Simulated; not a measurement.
# KEu3 (Pm-3m): reference runs

How does KEu3 come out in PBE? The cell is run as given and disturbed.

Program: an electronic-structure code. These are calculated values, not measurements. Logs are shortened: lines on timing, memory, paths and dates and some standing lists are left out, and cuts for length are marked.

## (1) The crystal as given

Symmetry: Pm-3m, No. 221, cubic system. The conventional cell has a = 5.885 Å, b = 5.885 Å, c = 5.885 Å, α = 90.00°, β = 90.00°, γ = 90.00°. Around Eu (site symmetry 4/mmm) lie 8 Eu at 4.16 Å and 4 K at 4.16 Å. Around K (site symmetry m-3m) lie 12 Eu at 4.16 Å.

The cell comes from a database or a generator and needn't be the stable form of this composition.

## (2) Single point, PBE, collinear spin, ferromagnetic start

Contents of input.yaml:

```yaml
crystal:
  lattice:
    - [5.88504, 0.0, 0.0]
    - [0.0, 5.88504, 0.0]
    - [0.0, 0.0, 5.88504]
  atoms:
    - { symbol: Eu, position: [0.5, 0.5, 0.0], spin: 7.0 }
    - { symbol: Eu, position: [0.5, 0.0, 0.5], spin: 7.0 }
    - { symbol: Eu, position: [0.0, 0.5, 0.5], spin: 7.0 }
    - { symbol: K, position: [0.0, 0.0, 0.0] }
hamiltonian:
  xc: pbe
  pseudopotentials: { kind: paw }
magnetization:
  spin_polarized: true
kpoints:
  mp_grid: { grid: [5, 5, 5] }
scf:
  occupations: { method: fermi_dirac, width: 0.05 }
output:
  forces: true
  stress: true
  eigenvalues: true
```

Potentials or basis: built-in PAW.

Command:

```bash
dft run input.yaml --threads 2 --pin off --max-ram 5120MiB --backend cpu --events-out ev --progress --plain --runs-dir out
```

The log of the run:

```text
Warning: RAYON_NUM_THREADS=2 ignored (pool sized by the plan → 2); use --threads N
Engine: dft, aarch64-unknown-linux-gnu
Pseudopotentials: kind: paw
Pseudopotential: Eu, paw, valence charge 17, recommended cutoff 420 eV (normal), Eu.paw
Pseudopotential: K, paw, valence charge 9, recommended cutoff 420 eV (normal), K.paw
Functional definition: PBE
  parameter kappa = 0.804
  parameter beta = 0.06672455060314922
  exchange = pbe_x(kappa = kappa, mu = beta*pi^2/3)
  correlation = pbe_c(beta = beta)
Crystal: 4 atoms, lattice volume = 203.821 Å³
Basis set: ecut = 420 eV, 3911 PW (Γ), exchange–correlation on 80×80×80 points (8 copies of the dense FFT grid, shifted against one another)
Bands: 49, of which v1, the nominal top of the filled ones, is band 30 counted from 1 (29 counted from 0)
Symmetry: 48 space group operations
Space group: Pm-3m (ITA 221), of the structure as read, at distance tolerance 5.9e-5 Å
Magnetic group: BNS 221.92 (UNI 1594), of the structure as read, at distance tolerance 5.9e-5 Å
k-points: 10 of 125
Non-local potential: Eu, projectors of the file, l = 0: 3, l = 1: 2, l = 2: 2, l = 3: 3
Non-local potential: K, projectors of the file, l = 0: 3, l = 1: 2, l = 2: 2
PAW form: soft (Blöchl's): semilocal exchange-correlation on the pseudo side does not see the compensation charge
PAW one-centre angular grid: Eu, 590 points (default); XC on 64 Gauss nodes
PAW one-centre angular grid: K, 110 points (default); XC on 64 Gauss nodes
Initial density: superposition of atomic densities (chi_scale 0.1, normalization cell)
Starting moments: Σ|m| = 21 μB on 3 of 4 sites
Initial wavefunctions: pseudopotential atomic-orbital guess
Functional: x = pbe(κ = 0.804, μ = 0.2195149727645171), c = pbe(β = 0.06672455060314922)
iter 1 solved again at ethr=2.84e-3 eV; its pass at ethr=3.10e-3 eV (dr2=1.71e0 eV) is discarded
SCF iter   1: F=—  HF=-27832.408386 eV  |F-HF|=—  |Δ(HF+E_count)|=         —  Δρ=4.28e-2 (↑4.28e-2 ↓1.52e-2)  dr2=1.70e0  dr2_m=1.48e0  M=22.261 μB ∫|m|=22.261 μB  β_m=0.30  ethr=2.84e-3  ⟨swp⟩=1.0  Hψ=4759  notcnv=0
Mixer restart at iter 1: flushing history
[... 15 lines left out ...]
SCF iter  15: F=—  HF=-27836.379059 eV  |F-HF|=—  |Δ(HF+E_count)|=   2.35e-7  Δρ=4.42e-6 (↑4.42e-6 ↓2.12e-6)  dr2=1.53e-7  dr2_m=5.93e-9  M=22.478 μB ∫|m|=22.478 μB  β_m=1.00  ethr=3.85e-10  ⟨swp⟩=3.0  Hψ=1525  notcnv=0  defer=65
SCF iter  16: F=-27836.379059 eV  HF=-27836.379059 eV  |F-HF|=9.91e-9  |Δ(HF+E_count)|=   8.60e-9  Δρ=2.21e-6 (↑2.21e-6 ↓2.04e-7)  dr2=1.17e-8  dr2_m=2.21e-9  M=22.478 μB ∫|m|=22.478 μB  ethr=1.67e-10  ⟨swp⟩=10.1  Hψ=5127  notcnv=0
SCF 1 converged in 16 iterations: F = -27836.379059 eV  dr2 = 1.17e-8
SCF converged after 16 iterations
Magnetization: 22.4775 μB (41.2388 up, 18.7612 down)
Absolute magnetization: 22.4775 μB (∫|ρ↑−ρ↓|, with the PAW one-centre terms)
Spin contamination: 0.0163 ħ² per cell (⟨S²⟩ above its minimum at these occupations)
Per-site moments (μB) at R_I (Å): [(7.1840976511897745, 1.716557572766058), (7.184097651189789, 1.716557572766058), (7.184097651189788, 1.716557572766058), (0.0872661955203918, 1.716557572766058)]
Free energy (F): -27836.379059 eV
Harris-Foulkes:  -27836.379059 eV  (|F-HF|=9.91e-9)
Internal energy: -27836.328410 eV  (E = F + TS)
E sigma→0 (E₀):  -27836.353734 eV
Entropy (-TS):   -0.050649 eV (-12.662 meV/atom)
Fermi energy:    6.273792 eV
--- Per-component energies (eV) ---
  E_band       = -383.263308
  E_kinetic    = 1293.559783
  E_local      = -7918.162388  (includes V_loc(G=0)·N_el)
  E_nonlocal   = 1452.189988
  E_hartree    = 3130.125122
  E_xc         = -657.916200
  E_vxc        = -761.685022  (∫ρ·V_xc dr)
  E_paw        = -19955.462188  (= ΣΔE_a)
  E_vpaw       = -709.426651  (= ΣTr[D̂ρ^β])
  E_aug_tail   = -0.000004  (compensation charges beyond the density's cutoff)
  E_ewald      = -5180.662524
  E_smearing   = -0.050649  (= −TS)
  E_closure    = 0.000000  (closes the sum)
  Σ components = -27836.379059   (vs F -27836.379059, Δ=0.00e0)
--- Forces (eV/Å), atoms counted from 1 ---
  atom   1  Eu     0.00000000    -0.00000000     0.00000000
  atom   2  Eu     0.00000000    -0.00000000     0.00000000
  atom   3  Eu     0.00000000     0.00000000     0.00000000
  atom   4  K     -0.00000000    -0.00000000    -0.00000000
  max |Σ_I F_I| component: 7.13e-29 eV/Å
--- Stress (GPa, compression-positive) ---
       -0.264336       0.000000      -0.000000
        0.000000      -0.264336       0.000000
        0.000000       0.000000      -0.264336
  P = ⅓ Tr σ = -0.2643 GPa (-2.643 kbar)
--- Band table (eV; the first three rows and the last of 20) ---
  k-point 0 ↑: bands = ["-35.5622", "-35.5491", "-35.5491", "-24.8567", "-14.4260", "-14.4260", "-14.4260", "-14.3444", "-14.3444", "-14.3444", "-14.2642", "-14.2642", "-14.2642", "-8.3773", "-8.3773", "-8.3773", "2.4569", "5.2462", "5.4884", "5.4884", "5.7195", "5.7481", "5.7481", "5.7481", "5.7531", "5.7531", "5.7531", "5.7590", "5.7590", "5.7590", "5.7916", "5.7916", "5.7916", "5.8210", "5.8210", "5.8210", "5.8262", "5.8262", "5.8262", "5.8330", "5.8330", "6.2315", "6.2315", "6.2315", "7.6958", "7.6958", "7.6958", "8.4383", "8.4383"]
  k-point 1 ↑: bands = ["-35.5611", "-35.5503", "-35.5491", "-24.8567", "-14.4178", "-14.4178", "-14.4129", "-14.3470", "-14.3470", "-14.3451", "-14.2791", "-14.2700", "-14.2700", "-8.3798", "-8.3777", "-8.3777", "2.6866", "5.1437", "5.4601", "5.6448", "5.7219", "5.7489", "5.7489", "5.7521", "5.7548", "5.7551", "5.7570", "5.7570", "5.7635", "5.7635", "5.7911", "5.7911", "5.8021", "5.8086", "5.8088", "5.8088", "5.8175", "5.8192", "5.8192", "5.8329", "5.8939", "6.3301", "6.3301", "6.3625", "7.4751", "7.4751", "7.5307", "8.2062", "8.5665"]
  k-point 2 ↑: bands = ["-35.5586", "-35.5528", "-35.5492", "-24.8566", "-14.4004", "-14.4004", "-14.3809", "-14.3547", "-14.3547", "-14.3462", "-14.3140", "-14.2799", "-14.2799", "-8.3839", "-8.3783", "-8.3783", "3.3098", "4.3724", "5.6624", "5.7288", "5.7348", "5.7387", "5.7498", "5.7498", "5.7500", "5.7629", "5.7652", "5.7675", "5.7675", "5.7750", "5.7750", "5.7869", "5.7869", "5.7914", "5.7914", "5.8054", "5.8054", "5.8054", "5.8328", "5.9225", "6.3568", "6.5779", "6.5779", "6.6228", "7.0843", "7.0843", "7.6600", "7.7888", "8.3749"]
  k-point 9 ↓: bands = ["-32.3814", "-32.3797", "-32.3797", "-24.8357", "-12.0839", "-12.0443", "-12.0443", "-12.0439", "-11.8857", "-11.8857", "-11.8815", "-11.8410", "-11.8410", "-8.3618", "-8.3605", "-8.3605", "5.2618", "5.7200", "5.7200", "6.0037", "7.1398", "7.2369", "7.2369", "7.4168", "8.5228", "8.5228", "8.7920", "8.9423", "9.2317", "9.2317", "9.6426", "9.6426", "10.1956", "10.2782", "10.2782", "10.3175", "10.3388", "10.3388", "10.3610", "10.4104", "10.4104", "10.5191", "10.5191", "10.5390", "10.5825", "10.5878", "10.5878", "10.6055", "10.6055"]
```

Run time: 16 s. Hardware: 2 threads of Arm Neoverse V1, shared host; peak memory 0.56 GiB.

What came out:

- Free energy: -27836.3791 eV
- Pressure: -0.3 GPa
- Band gap on the k mesh: none (metal or under the smearing width)
- Net moment: 22.48 μB per cell
- Absolute moment: 22.48 μB per cell
- Site moments: Eu +7.18; K +0.09 μB

Levels at points of the mesh, in eV from the Fermi level:
Spin up:
```
           k point  band 39  band 40  band 41  band 42  band 43  band 44
(0.00, 0.00, 0.00)    -0.45    -0.44    -0.44    -0.04    -0.04    -0.04
```
Spin down:
```csv
k point,band 15,band 16,band 17,band 18,band 19,band 20,band 21,band 22,band 23,band 24
"(0.00, 0.00, 0.00)",-14.63,-14.63,-3.16,-0.31,-0.11,-0.11,0.76,0.76,0.76,2.03
```

Caveat: spin-orbit coupling is left out, which moves the levels of the heavy elements; without U or exact exchange the f levels are misplaced, which can close gaps and shift moments and volumes. The state reached can hang on the start; a lower one may exist.

## (3) Single point, PBE, collinear spin, ferromagnetic start (atoms moved at random, drawn with an rms of 0.05 Å)

Contents of input.yaml:

```yaml
crystal:
  lattice:
    - [5.88504, 0.0, 0.0]
    - [0.0, 5.88504, 0.0]
    - [0.0, 0.0, 5.88504]
  atoms:
    - { symbol: Eu, position: [0.495525, 0.485115, 0.006832], spin: 7.0 }
    - { symbol: Eu, position: [0.503216, 0.00453, 0.497881], spin: 7.0 }
    - { symbol: Eu, position: [-0.004653, 0.502614, 0.498218], spin: 7.0 }
    - { symbol: K, position: [-0.004433, -0.012135, -0.008222] }
hamiltonian:
  xc: pbe
  pseudopotentials: { kind: paw }
magnetization:
  spin_polarized: true
kpoints:
  mp_grid: { grid: [5, 5, 5] }
scf:
  occupations: { method: fermi_dirac, width: 0.05 }
output:
  forces: true
  stress: true
  eigenvalues: true
```

Potentials or basis: built-in PAW.

Command:

```bash
dft run input.yaml --threads 2 --pin off --max-ram 5120MiB --backend cpu --events-out ev --progress --plain --runs-dir out
```

Wall time 2.6 min (2 threads of Arm Neoverse V1, shared host); peak memory 1 GiB.

It converged, with:

- Free energy: -27836.3665 eV
- Pressure: -0.3 GPa
- Largest force: 0.129 eV/Å
- Band gap on the k mesh: none (metal or under the smearing width)
- Net moment: 22.49 μB per cell
- Absolute moment: 22.49 μB per cell
- Site moments: Eu +7.16, +7.17; K +0.08 μB

Forces on the atoms (eV/Å):
```
Eu   0.008  0.108 -0.070
Eu  -0.070 -0.085  0.011
Eu   0.032 -0.072  0.007
K    0.031  0.050  0.052
```

Levels at points of the mesh, in eV from the Fermi level:
Spin up:
```csv
k point,band 37,band 38,band 39,band 40,band 41,band 42,band 43,band 44,band 45,band 46
"(0.00, 0.00, 0.00)",-0.45,-0.45,-0.45,-0.44,-0.44,-0.04,-0.04,-0.04,1.41,1.42
```
Spin down:
| k point | band 15 | band 16 | band 17 | band 18 | band 19 | band 20 | band 21 | band 22 | band 23 | band 24 |
| --- | --- | --- | --- | --- | --- | --- | --- | --- | --- | --- |
| (0.00, 0.00, 0.00) | -14.64 | -14.64 | -3.16 | -0.31 | -0.11 | -0.11 | 0.77 | 0.77 | 0.77 | 2.02 |

Caveat: spin-orbit coupling is left out, which moves the levels of the heavy elements; without U or exact exchange the f levels are misplaced, which can close gaps and shift moments and volumes. The state reached can hang on the start; a lower one may exist.
